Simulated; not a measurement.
# CoO: how settings move the results

This session on CoO sets out to see how the smearing width on a coarse mesh moves the results.

Program: an electronic-structure code. Level of theory: DFT PBEsol, scalar-relativistic, plane waves, PAW. These are calculated values, not measurements.

2 further runs of the same task are left out: 1 that didn't finish, 1 set aside as unsound or not needed. Runs told in other sessions of the task aren't counted.

### 1 The starting structure

It takes space group R3m (No. 160, trigonal). The conventional cell has a = 3.204 Å, b = 3.204 Å, c = 7.699 Å, α = 90.00°, β = 90.00°, γ = 120.00°. Around Co (site symmetry 3m) lie 4 O at 1.91 to 1.96 Å. O (site symmetry 3m) is surrounded by 4 Co at 1.91 to 1.96 Å.

Coordinates:

```
Co O
1.0
     1.60222    0.92504    5.13294
    -1.60222    0.92504    5.13294
     0.00000   -1.85008    5.13294
Co O
2 2
Direct
  0.99949 0.99949 0.99949
  0.49949 0.49949 0.49949
  0.37550 0.37550 0.37550
  0.87553 0.87553 0.87553
```

Source of the structure: the Materials Project (structure only). It is taken as it stands there.

### 2 The base run, which the others are set against

The input, input.yaml:

```yaml
crystal:
  lattice:
    - [1.6022198417, 0.9250420569, 5.1329417806]
    - [-1.6022198417, 0.9250420569, 5.1329417806]
    - [0.0, -1.8500841138, 5.1329417806]
  atoms:
    - { symbol: Co, position: [0.99948773, 0.99948773, 0.99948773], spin: -2.21 }
    - { symbol: Co, position: [0.49949059, 0.49949059, 0.49949059], spin: 2.21 }
    - { symbol: O, position: [0.37549553, 0.37549553, 0.37549553], spin: -0.16 }
    - { symbol: O, position: [0.8755255, 0.8755255, 0.8755255], spin: 0.16 }
basis:
  ecutwfc: 420
kpoints:
  mp_grid: { grid: [18, 18, 18] }
hamiltonian:
  xc: pbesol
scf:
  occupations: { method: gaussian, width: 0.1 }
output:
  forces: true
  stress: true
  eigenvalues: true
  populations: true
  write_density: true
  write_potential: true
  elf: true
  volumetric_format: npy
magnetization:
  spin_polarized: true
```

It was run beforehand and gave: -2826.2934 eV/atom at zero smearing, pressure -9.83 GPa, largest force 0.109 eV/Å, no gap on the mesh, site moments Co -2.02, Co +2.02, O -0.15, O +0.15 μB, in 15 SCF cycles and 9.9 min.

### 3 Smearing width on a coarse mesh: Gaussian 0.01 eV

The input, input.yaml:

```yaml
crystal:
  lattice:
    - [1.6022198417, 0.9250420569, 5.1329417806]
    - [-1.6022198417, 0.9250420569, 5.1329417806]
    - [0.0, -1.8500841138, 5.1329417806]
  atoms:
    - { symbol: Co, position: [0.99948773, 0.99948773, 0.99948773], spin: -2.22 }
    - { symbol: Co, position: [0.49949059, 0.49949059, 0.49949059], spin: 2.22 }
    - { symbol: O, position: [0.37549553, 0.37549553, 0.37549553], spin: -0.17 }
    - { symbol: O, position: [0.8755255, 0.8755255, 0.8755255], spin: 0.17 }
basis:
  ecutwfc: 420
kpoints:
  mp_grid: { grid: [9, 9, 9] }
hamiltonian:
  xc: pbesol
scf:
  occupations: { method: gaussian, width: 0.01 }
output:
  forces: true
  stress: true
  eigenvalues: true
  populations: true
magnetization:
  spin_polarized: true
```

Started as:

```
$ dft run input.yaml --threads 1 --pin off --max-ram 2560MiB --backend cpu --events-out ev --progress --plain --runs-dir out
```

Log:

```text
Warning: RAYON_NUM_THREADS=1 ignored (pool sized by the plan → 1); use --threads N
basis.fft_grid_basis auto: the FFT boxes are laid along the combinations [[1, 0, -1], [0, 1, -1], [0, 0, 1]] of the cell's own vectors, 3.204, 3.204 and 5.456 Å long. The dense box has 24×24×40 points. Along the cell's own vectors, as sized, it would have 40×40×40, 2.78 times as many. Of the 6 symmetry operations that the crystal satisfies within crystal.symmetry.tolerance (time reversal apart; of a slab, those that keep its plane) the dense box along the cell's own vectors carries 6, and the one as laid loses 4 of those. basis.fft_grid_basis: typed keeps the cell's own vectors: state it where this run's energies or levels are differenced outside the engine with another run's, or held beside a run that keeps those vectors.
Engine: dft, x86_64-unknown-linux-gnu
Pseudopotentials: kind: paw
Pseudopotential: Co, paw, valence charge 17, recommended cutoff 420 eV (normal), Co.paw
Pseudopotential: O, paw, valence charge 6, recommended cutoff 420 eV (normal), O.paw
Functional definition: PBEsol
  exchange = pbesol_x
  correlation = pbesol_c
Crystal: 4 atoms, lattice volume = 45.646 Å³
Basis set: ecut = 420 eV, 911 PW (Γ), FFT grids on a1−a3, a2−a3, a3, exchange–correlation on 48×48×80 points (8 copies of the dense FFT grid, shifted against one another)
Bands: 31, of which v1, the nominal top of the filled ones, is band 23 counted from 1 (22 counted from 0)
Symmetry: 6 space group operations
Space group: R3m (ITA 160), of the structure as read, at distance tolerance 3.6e-5 Å
Magnetic group: BNS 160.65 (UNI 1295), of the structure as read, at distance tolerance 3.6e-5 Å
k-points: 85 of 729 (time reversal used)
Non-local potential: Co, projectors of the file, l = 0: 3, l = 1: 2, l = 2: 3, l = 3: 1
Non-local potential: O, projectors of the file, l = 0: 2, l = 1: 2, l = 2: 1
PAW form: soft (Blöchl's): semilocal exchange-correlation on the pseudo side does not see the compensation charge
PAW frozen core: Co, regenerated for the run's functional, and the local potential with it (the file was generated under x = pbe(κ = 0.804, μ = 0.2195149727645171), c = pbe(β = 0.06672455060314922))
PAW frozen core: O, regenerated for the run's functional, and the local potential with it (the file was generated under x = pbe(κ = 0.804, μ = 0.2195149727645171), c = pbe(β = 0.06672455060314922))
PAW one-centre angular grid: Co, 590 points (default); XC on 64 Gauss nodes
PAW one-centre angular grid: O, 110 points (default); XC on 64 Gauss nodes
Initial density: superposition of atomic densities (chi_scale 0.1, normalization cell, long waves kept (reshape's long-wave potential 0.00 eV rms))
Starting moments: Σ|m| = 4.78 μB on 4 of 4 sites
Starting magnetic order: compensated ferrimagnet; no operation exchanges its spin sublattices
Initial wavefunctions: pseudopotential atomic-orbital guess
Functional: x = pbesol(κ = 0.804, μ = 0.12345679012345678), c = pbesol(β = 0.046)
SCF iter   1: F=—  HF=-11302.153658 eV  |F-HF|=—  |Δ(HF+E_count)|=         —  Δρ=1.08e-1 (↑1.08e-1 ↓1.08e-1)  dr2=1.51e1  dr2_m=4.82e-1  M=-0.000 μB ∫|m|=3.611 μB  β_m=0.30  ethr=3.10e-3  ⟨swp⟩=5.0  Hψ=19683  notcnv=0
Mixer restart at iter 1: flushing history
preconditioner: auto → Kerker (q_TF=auto, 2.732 Å⁻¹)  [metal: Δε(μ)=0.007 eV  Ē_g=10.460 eV  σ=0.010 eV  W_gap=0.33  n_scr=16 (ndim 8)  ℏωp=30.1 eV  f_vac=0.000  D(μ)=5.46/eV (n_scr^D=84)]
spin=Collinear: Kerker preconditioning applied to the charge; magnetization (m = ρ↑ − ρ↓) channel mixes plain (no charge-response kernel on spin).
SCF iter   2: F=—  HF=-11302.543301 eV  |F-HF|=—  |Δ(HF+E_count)|=   3.90e-1  Δρ=4.46e-2 (↑4.46e-2 ↓4.45e-2)  dr2=2.93e0  dr2_m=1.25e-1  M=0.001 μB ∫|m|=3.845 μB  β_m=0.39  ethr=3.10e-3  ⟨swp⟩=3.0  Hψ=12289  notcnv=0  defer=479
SCF iter   3: F=—  HF=-11303.820272 eV  |F-HF|=—  |Δ(HF+E_count)|=    1.28e0  Δρ=2.56e-2 (↑2.56e-2 ↓2.55e-2)  dr2=4.20e-1  dr2_m=1.29e-1  M=0.000 μB ∫|m|=4.333 μB  β_m=0.58  ethr=3.10e-3  ⟨swp⟩=2.2  Hψ=8485  notcnv=0  defer=478
SCF iter   4: F=—  HF=-11304.685859 eV  |F-HF|=—  |Δ(HF+E_count)|=   8.66e-1  Δρ=2.47e-2 (↑2.46e-2 ↓2.47e-2)  dr2=2.49e-1  dr2_m=1.69e-1  M=0.001 μB ∫|m|=4.601 μB  β_m=0.79  ethr=9.13e-4  ⟨swp⟩=2.9  Hψ=9094  notcnv=0  defer=482
SCF iter   5: F=—  HF=-11305.127172 eV  |F-HF|=—  |Δ(HF+E_count)|=   4.41e-1  Δρ=1.31e-2 (↑1.31e-2 ↓1.11e-2)  dr2=6.56e-2  dr2_m=4.46e-2  M=0.002 μB ∫|m|=4.790 μB  β_m=0.85  ethr=5.41e-4  ⟨swp⟩=2.1  Hψ=8632  notcnv=0  defer=482
SCF iter   6: F=—  HF=-11305.176234 eV  |F-HF|=—  |Δ(HF+E_count)|=   4.91e-2  Δρ=5.23e-3 (↑3.37e-3 ↓5.23e-3)  dr2=1.93e-2  dr2_m=1.28e-3  M=0.006 μB ∫|m|=4.862 μB  β_m=0.81  ethr=1.43e-4  ⟨swp⟩=2.1  Hψ=10745  notcnv=0  defer=480
SCF iter   7: F=—  HF=-11305.173719 eV  |F-HF|=—  |Δ(HF+E_count)|=   2.52e-3  Δρ=3.51e-3 (↑2.39e-3 ↓3.51e-3)  dr2=9.23e-3  dr2_m=2.88e-4  M=-0.004 μB ∫|m|=4.869 μB  β_m=0.80  ethr=4.20e-5  ⟨swp⟩=2.6  Hψ=8976  notcnv=0  defer=480
SCF iter   8: F=—  HF=-11305.174254 eV  |F-HF|=—  |Δ(HF+E_count)|=   5.35e-4  Δρ=1.11e-3 (↑1.02e-3 ↓1.11e-3)  dr2=1.69e-4  dr2_m=4.04e-4  M=-0.001 μB ∫|m|=4.866 μB  β_m=0.90  ethr=2.01e-5  ⟨swp⟩=2.5  Hψ=8891  notcnv=0  defer=480
SCF iter   9: F=—  HF=-11305.174656 eV  |F-HF|=—  |Δ(HF+E_count)|=   4.02e-4  Δρ=2.56e-4 (↑2.56e-4 ↓2.33e-4)  dr2=5.02e-5  dr2_m=2.89e-6  M=-0.000 μB ∫|m|=4.863 μB  β_m=0.95  ethr=3.67e-7  ⟨swp⟩=2.0  Hψ=9524  notcnv=0  defer=480
SCF iter  10: F=—  HF=-11305.174644 eV  |F-HF|=—  |Δ(HF+E_count)|=   1.20e-5  Δρ=2.56e-4 (↑2.56e-4 ↓1.93e-4)  dr2=5.10e-5  dr2_m=1.33e-6  M=0.000 μB ∫|m|=4.863 μB  β_m=0.95  ethr=1.09e-7  ⟨swp⟩=2.0  Hψ=9876  notcnv=0  defer=480
SCF iter  11: F=—  HF=-11305.174635 eV  |F-HF|=—  |Δ(HF+E_count)|=   9.20e-6  Δρ=5.57e-5 (↑3.55e-5 ↓5.57e-5)  dr2=2.72e-6  dr2_m=2.28e-7  M=0.000 μB ∫|m|=4.863 μB  β_m=0.97  ethr=1.09e-7  ⟨swp⟩=2.7  Hψ=9025  notcnv=0  defer=480
SCF iter  12: F=—  HF=-11305.174635 eV  |F-HF|=—  |Δ(HF+E_count)|=   7.39e-8  Δρ=1.63e-5 (↑1.03e-5 ↓1.63e-5)  dr2=2.40e-7  dr2_m=3.03e-8  M=0.000 μB ∫|m|=4.863 μB  β_m=0.94  ethr=5.92e-9  ⟨swp⟩=2.1  Hψ=7322  notcnv=0  defer=480
SCF iter  13: F=—  HF=-11305.174635 eV  |F-HF|=—  |Δ(HF+E_count)|=   3.21e-8  Δρ=1.18e-5 (↑1.18e-5 ↓1.04e-5)  dr2=1.15e-7  dr2_m=1.10e-8  M=-0.000 μB ∫|m|=4.863 μB  β_m=0.97  ethr=5.22e-10  ⟨swp⟩=2.2  Hψ=8342  notcnv=0  defer=480
SCF iter  14: F=—  HF=-11305.174635 eV  |F-HF|=—  |Δ(HF+E_count)|=   1.66e-8  Δρ=5.82e-6 (↑5.37e-6 ↓5.82e-6)  dr2=3.83e-8  dr2_m=8.96e-10  M=-0.000 μB ∫|m|=4.863 μB  β_m=0.98  ethr=2.50e-10  ⟨swp⟩=2.0  Hψ=5800  notcnv=0  defer=480
SCF iter  15: F=-11305.174635 eV  HF=-11305.174635 eV  |F-HF|=1.92e-9  |Δ(HF+E_count)|=   1.92e-9  Δρ=1.70e-6 (↑1.08e-6 ↓1.70e-6)  dr2=2.39e-9  dr2_m=1.59e-10  M=0.000 μB ∫|m|=4.863 μB  ethr=8.32e-11  ⟨swp⟩=8.0  Hψ=21409  notcnv=0
SCF 1 converged in 15 iterations: F = -11305.174635 eV  dr2 = 2.39e-9
SCF converged after 15 iterations
Magnetization: 0.0000 μB (23.0000 up, 23.0000 down)
Absolute magnetization: 4.8625 μB (∫|ρ↑−ρ↓|, with the PAW one-centre terms)
Spin contamination: 2.4108 ħ² per cell (⟨S²⟩ above its minimum at these occupations)
Per-site moments (μB) at R_I (Å): [(-2.0301732596831727, 0.7874100006093925), (2.0305432003767256, 0.7876185372767301), (-0.1557667665157846, 0.7876185372767301), (0.15566885167893219, 0.7874100006093925)]
Free energy (F): -11305.174635 eV
Harris-Foulkes:  -11305.174635 eV  (|F-HF|=1.92e-9)
Internal energy: -11305.174581 eV  (E = F + TS)
E sigma→0 (E₀):  -11305.174608 eV
Entropy (-TS):   -0.000054 eV (-0.014 meV/atom)
Fermi energy:    11.238729 eV
--- Per-component energies (eV) ---
  E_band       = -739.271644
  E_kinetic    = 1236.592732
  E_local      = -7741.944353  (includes V_loc(G=0)·N_el)
  E_nonlocal   = 1027.144920
  E_hartree    = 3187.513268
  E_xc         = -452.473244
  E_vxc        = -584.468525  (∫ρ·V_xc dr)
  E_paw        = -3275.050643  (= ΣΔE_a)
  E_vpaw       = -1051.629046  (= ΣTr[D̂ρ^β])
  E_aug_tail   = 0.005154  (compensation charges beyond the density's cutoff)
  E_ewald      = -5287.409829
  E_core_change = 0.447414  (= ΣΔE_core)
  E_smearing   = -0.000054  (= −TS)
  E_closure    = -0.000000  (closes the sum)
  Σ components = -11305.174635   (vs F -11305.174635, Δ=0.00e0)
--- Forces (eV/Å), atoms counted from 1 ---
  atom   1  Co     0.00000000    -0.00000000    -0.12889804
  atom   2  Co    -0.00000000    -0.00000000    -0.13172810
  atom   3  O      0.00000000     0.00000000     0.13366071
  atom   4  O      0.00000000     0.00000000     0.12696358
  max |Σ_I F_I| component: 1.85e-6 eV/Å
--- Stress (GPa, compression-positive) ---
       -8.917661       0.000000       0.000000
       -0.000000      -8.917661      -0.000000
        0.000000       0.000000     -10.910078
  P = ⅓ Tr σ = -9.5818 GPa (-95.818 kbar)
--- Band table (eV; the first three rows and the last of 170) ---
  k-point 0 ↑: bands = ["-85.1588", "-82.5763", "-48.7485", "-48.4934", "-48.4934", "-46.2091", "-45.9743", "-45.9743", "-8.8989", "-8.1533", "4.0578", "5.0267", "5.0267", "5.1339", "5.9247", "5.9247", "8.9947", "8.9947", "9.3360", "10.2305", "10.2305", "10.9701", "10.9701", "11.1701", "12.7583", "13.0715", "13.0715", "16.6740", "18.4077", "24.4410", "24.4410"]
  k-point 1 ↑: bands = ["-85.1586", "-82.5761", "-48.7483", "-48.4952", "-48.4938", "-46.2089", "-45.9763", "-45.9748", "-8.8329", "-8.1268", "4.1750", "4.8718", "5.0705", "5.1672", "5.7520", "5.9494", "8.9302", "8.9824", "9.2559", "10.1566", "10.1765", "10.7709", "10.9618", "11.7011", "12.6738", "12.9524", "12.9903", "17.1404", "18.4476", "23.4066", "24.1807"]
  k-point 2 ↑: bands = ["-85.1584", "-82.5758", "-48.7478", "-48.4998", "-48.4950", "-46.2084", "-45.9817", "-45.9761", "-8.6590", "-8.0632", "4.4443", "4.5718", "5.1836", "5.2297", "5.4063", "6.0052", "8.6547", "8.9668", "9.1424", "9.9489", "10.0647", "10.6171", "10.9187", "12.0756", "12.5711", "12.7641", "13.2376", "18.1119", "18.6648", "21.8990", "22.6832"]
  k-point 84 ↓: bands = ["-85.1590", "-82.5757", "-48.7485", "-48.4955", "-48.4942", "-46.2084", "-45.9760", "-45.9744", "-8.6229", "-8.3481", "4.2410", "4.4981", "5.1138", "5.1482", "5.8228", "5.9417", "8.8289", "8.8853", "9.8212", "9.9718", "10.0169", "11.0422", "11.1902", "12.0099", "12.7466", "12.9697", "13.9479", "14.3702", "21.5334", "21.9254", "23.3407"]
--- Löwdin populations: 4 sites ---
  site symbol       q [e]    m [muB]
     0     Co     15.9796    -2.1741
     1     Co     15.9797     2.1743
     2      O      6.8606    -0.2209
     3      O      6.8606     0.2207
  spilling = 0.006945 (of n_electrons = 46.000000)
```

It took 87 s on 1 thread of Intel Xeon at 2.50GHz (Skylake/Cascade Lake), shared host; peak memory 0.5 GiB.

This run gives -2826.2937 eV/atom at zero smearing, pressure -9.58 GPa, largest force 0.134 eV/Å and no gap on the mesh. Site moments in spheres: Co -2.03, Co +2.03, O -0.16, O +0.16 μB; cell moment 0.00 μB.

(Part 1 of 4 ends here.)
